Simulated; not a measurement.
# PtSe2: under pressure, part 2 of 2

This session takes PtSe2 and sets out to follow cell and modes under pressure.

DFT PBE+D3(BJ), scalar-relativistic, plane waves, PAW. The steps go on from the part before.

### 3 Changing settings: occupations.width 0.2

The COD entry's cell or inner coordinates are ideal or old and differ from later refinements, so a difference from it is no clean test against experiment.

File input.yaml:

```yaml
crystal:
  lattice:
    - [3.7340096633, 0.0, 0.0]
    - [-1.8670048317, 3.2337472264, 0.0]
    - [0.0, 0.0, 4.5757717116]
  atoms:
    - { symbol: Pt, position: [0.0, 0.0, 0.0] }
    - { symbol: Se, position: [0.3333333333, 0.6666666667, 0.2776543843] }
    - { symbol: Se, position: [0.6666666667, 0.3333333333, 0.7223456157] }
basis:
  ecutwfc: 420
kpoints:
  mp_grid: { grid: [12, 12, 10] }
hamiltonian:
  xc: pbe
  dispersion: d3bj
scf:
  occupations: { method: fermi_dirac, width: 0.2 }
output:
  forces: true
  eigenvalues: true
  stress: true
```

Launch:

```sh
dft run input.yaml --threads 1 --pin off --max-ram 3072MiB --backend cpu --events-out ev --progress --plain --runs-dir out
```

Output (excerpt; [...] marks lines left out):

```text
Warning: RAYON_NUM_THREADS=1 ignored (pool sized by the plan → 1); use --threads N
band count auto-derived: 31 (N_el = 50.0; filled up to band 25; 30 by the electrons, moments and atoms)
[...]
Pseudopotentials: kind: paw
Pseudopotential: Pt, paw, valence charge 18, recommended cutoff 420 eV (normal), Pt.paw
Pseudopotential: Se, paw, valence charge 16, recommended cutoff 420 eV (normal), Se.paw
Functional definition: PBE
[...]
Crystal: 3 atoms, lattice volume = 55.252 Å³
Basis set: ecut = 420 eV, 1095 PW (Γ), exchange–correlation on 50×50×64 points (8 copies of the dense FFT grid, shifted against one another)
Bands: 31, of which v1, the nominal top of the filled ones, is band 25 counted from 1 (24 counted from 0)
Symmetry: 12 space group operations
Space group: P-3m1 (ITA 164), of the structure as read, at distance tolerance 3.8e-5 Å
k-points: 162 of 1440
[...]
SCF iter   1: F=—  HF=-23463.713104 eV  |F-HF|=—  |Δ(HF+E_count)|=         —  Δρ=2.67e-3  dr2=3.00e-3  ethr=1.77e-3  ⟨swp⟩=5.2  Hψ=19021  notcnv=0
[...]
SCF iter   7: F=-23463.714522 eV  HF=-23463.714522 eV  |F-HF|=7.99e-9  |Δ(HF+E_count)|=   4.89e-8  Δρ=5.56e-6  dr2=2.66e-8  ethr=2.00e-10  ⟨swp⟩=4.1  Hψ=17442  notcnv=0
[...]
SCF converged after 7 iterations
Free energy (F): -23463.714522 eV
[...]
E sigma→0 (E₀):  -23463.660530 eV
Entropy (-TS):   -0.107984 eV (-35.995 meV/atom)
Fermi energy:    15.023503 eV
[...]
--- Forces (eV/Å), atoms counted from 1 ---
  atom   1  Pt     0.00000000    -0.00000000     0.00000000
  atom   2  Se    -0.00000000     0.00000000     0.01593946
  atom   3  Se     0.00000000     0.00000000    -0.01593946
[...]
--- Stress (GPa, compression-positive) ---
        6.088759      -0.000000      -0.000000
       -0.000000       6.088759       0.000000
       -0.000000       0.000000       6.158639
  P = ⅓ Tr σ = 6.1121 GPa (61.121 kbar)
--- Band table (eV; the first three rows and the last of 162) ---
[...]
```

It took 5.5 s on 1 thread of Intel Xeon 6975P-C (Granite Rapids), shared host; peak memory 0.53 GiB.

```
    run     ending        energy change  pressure (GPa)  gap (eV)  force (eV/Å)  cycles   time
 step 2  converged                    0             6.0      0.00          0.00      37   41 s
variant  converged  +0.9 meV/atom (σ→0)             6.1      0.00          0.02       7  5.5 s
```

Changing the smearing moves the energy by +0.9 meV/atom (σ→0 values).

### 4 Phonons at Γ at 6 GPa

File input.yaml:

```yaml
crystal:
  lattice:
    - [3.7340096633, 0.0, 0.0]
    - [-1.8670048317, 3.2337472264, 0.0]
    - [0.0, 0.0, 4.5757717116]
  atoms:
    - { symbol: Pt, position: [0.0, 0.0, 0.0] }
    - { symbol: Se, position: [0.3333333333, 0.6666666667, 0.2776543843] }
    - { symbol: Se, position: [0.6666666667, 0.3333333333, 0.7223456157] }
basis:
  ecutwfc: 420
kpoints:
  mp_grid: { grid: [12, 12, 10] }
hamiltonian:
  xc: pbe
  dispersion: d3bj
scf:
  occupations: { method: fermi_dirac, width: 0.15 }
output:
  eigenvalues: true
phonons:
  method: dfpt
  eigenvectors: true
```

Launch:

```sh
dft run input.yaml --threads 1 --pin off --max-ram 3072MiB --backend cpu --events-out ev --progress --plain --runs-dir out
```

Output (excerpt; [...] marks lines left out):

```text
Warning: RAYON_NUM_THREADS=1 ignored (pool sized by the plan → 1); use --threads N
[...]
[... 4 set-up lines as earlier in the session ...]
[...]
Crystal: 3 atoms, lattice volume = 55.252 Å³
Basis set: ecut = 420 eV, 1095 PW (Γ), exchange–correlation on 50×50×64 points (8 copies of the dense FFT grid, shifted against one another)
Bands: 30, of which v1, the nominal top of the filled ones, is band 25 counted from 1 (24 counted from 0)
[... 1 set-up line as earlier in the session ...]
k-points: 398 of 1440 (irreducible under 2 space group operations, time reversal used)
[...]
SCF iter   1: F=—  HF=-23463.690441 eV  |F-HF|=—  |Δ(HF+E_count)|=         —  Δρ=3.16e-3  dr2=4.46e-3  ethr=1.77e-3  ⟨swp⟩=5.1  Hψ=45049  notcnv=0
[...]
Fermi energy:    15.051331 eV
[...]
--- Band table (eV; the first three rows and the last of 398) ---
[...]
--- Phonons (Γ-DFPT): 4 representative perturbations + reference, on 398 of 1440 k-points (Σ response iterations 13) ---
  k mesh reduced under 2 symmetry operations, with k and −k counted as one. Each operation leaves every solved perturbation unchanged. A smaller set is not used because it would not reduce the number of displacements times k-points to solve
  ASR residual: 1.068e-3 → 0.000e0 eV/Å²; symmetrization residual: 1.576e-5 eV/Å²
  pairwise dispersion correction: d3bj (s6 = 1.0, s8 = 0.7875, a1 = 0.4289, a2_bohr = 4.4407), with the weights of each atom's references fixed at the reference crystal's, and the forces and stress that the weights' published response gives there kept as a pressure on the atom's counted [...]
  ASR residual per site (eV/Å²): 1.07e-3 1.89e-4 1.89e-4
  Γ frequencies (cm⁻¹): 0.00 0.00 0.00 161.13 161.13 221.09 221.20 225.01 225.01
  non-analytic LO–TO correction: not included (Born effective charges unavailable; polar crystals: no LO–TO splitting at Γ)
```

Wall time 2.5 min (1 thread of Intel Xeon 6975P-C (Granite Rapids), shared host); peak memory 2 GiB.

The optical modes at Γ, the three translations left out (i: imaginary):

```
cm⁻¹  modes
 161      2
 221      1
 221      1
 225      2
```

### 5 The pressures side by side

– marks what wasn't computed in this session; modes, where two pressures or more have them, stand by rank, without the LO field. With fixed occupations a gap that closes under pressure can go unseen.

|  | 0 GPa | 6 GPa |
| --- | --- | --- |
| volume (Å³/atom) | 19.80 | 18.42 |
| gap on the mesh (eV) | 0.00 | 0.00 |

### 6 Outcome

The summary covers parts 1 to 2.

| quantity | value |
| --- | --- |
| optical modes at Γ at 6 GPa | 161 to 225 cm⁻¹ |
| volume at 6 GPa | 0.930 of that at rest |
| step 3, run with occupations.width 0.2 (against step 2) | +0.9 meV/atom |

In words: At 6 GPa the volume is 7.0 % smaller. Other phases may be more stable at such pressures. The runs treat Pt without spin-orbit coupling. For a metal these values are sensitive to the k mesh.

